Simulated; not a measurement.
# TaS2: the cost of one run

Method: DFT LDA, scalar-relativistic, plane waves, PAW.

2 further runs of the same task are left out: 1 that didn't finish, 1 set aside as unsound or not needed.

### 1 Starting point

The structure is orthorhombic, space group Fmm2 (No. 42). The conventional cell has a = 3.274 Å, b = 20.661 Å, c = 5.670 Å, α = 90.00°, β = 90.00°, γ = 90.00°. Ta (site symmetry mm2) is surrounded by 6 S at 2.44 Å. Around S (site symmetry m) lie 3 Ta at 2.44 Å.

As a file:

```
Ta S
1.0
    -3.27381    0.00000    0.00000
     0.00000    0.00000    5.67035
     1.63691   10.33042    0.00000
Ta S
2 4
Direct
  0.00000 0.92578 0.00000
  0.50000 0.42578 0.00000
  0.07498 0.25911 0.14996
  0.57498 0.75911 0.14996
  0.92502 0.25911 0.85004
  0.42502 0.75911 0.85004
```

It is built from the cell relaxed beforehand with the same method (31.96 Å³/atom).

### 2 Zero of the scan

Input file input.yaml:

```yaml
crystal:
  lattice:
    - [-3.2738131638, 0.0, 0.0]
    - [0.0, 0.0, 5.6703523073]
    - [1.6369065819, 10.3304159791, 0.0]
  atoms:
    - { symbol: Ta, position: [0.0, 0.9257778874, 0.0] }
    - { symbol: Ta, position: [0.5, 0.4257778874, 0.0] }
    - { symbol: S, position: [0.074981463, 0.2591110563, 0.1499629261] }
    - { symbol: S, position: [0.574981463, 0.7591110563, 0.1499629261] }
    - { symbol: S, position: [0.925018537, 0.2591110563, 0.8500370739] }
    - { symbol: S, position: [0.425018537, 0.7591110563, 0.8500370739] }
basis:
  ecutwfc: 420
kpoints:
  mp_grid: { grid: [10, 6, 10] }
hamiltonian:
  xc: lda
scf:
  occupations: { method: gaussian, width: 0.15 }
output:
  forces: true
  stress: true
  eigenvalues: true
```

Started as:

```console
dft run input.yaml --threads 2 --pin off --max-ram 5120MiB --backend cpu --events-out ev --progress --plain --runs-dir out
```

Q: Estimate wall time and peak memory on 2 threads of Arm Neoverse V1, shared host.

About 27 s, with a peak of 0.75 GiB.
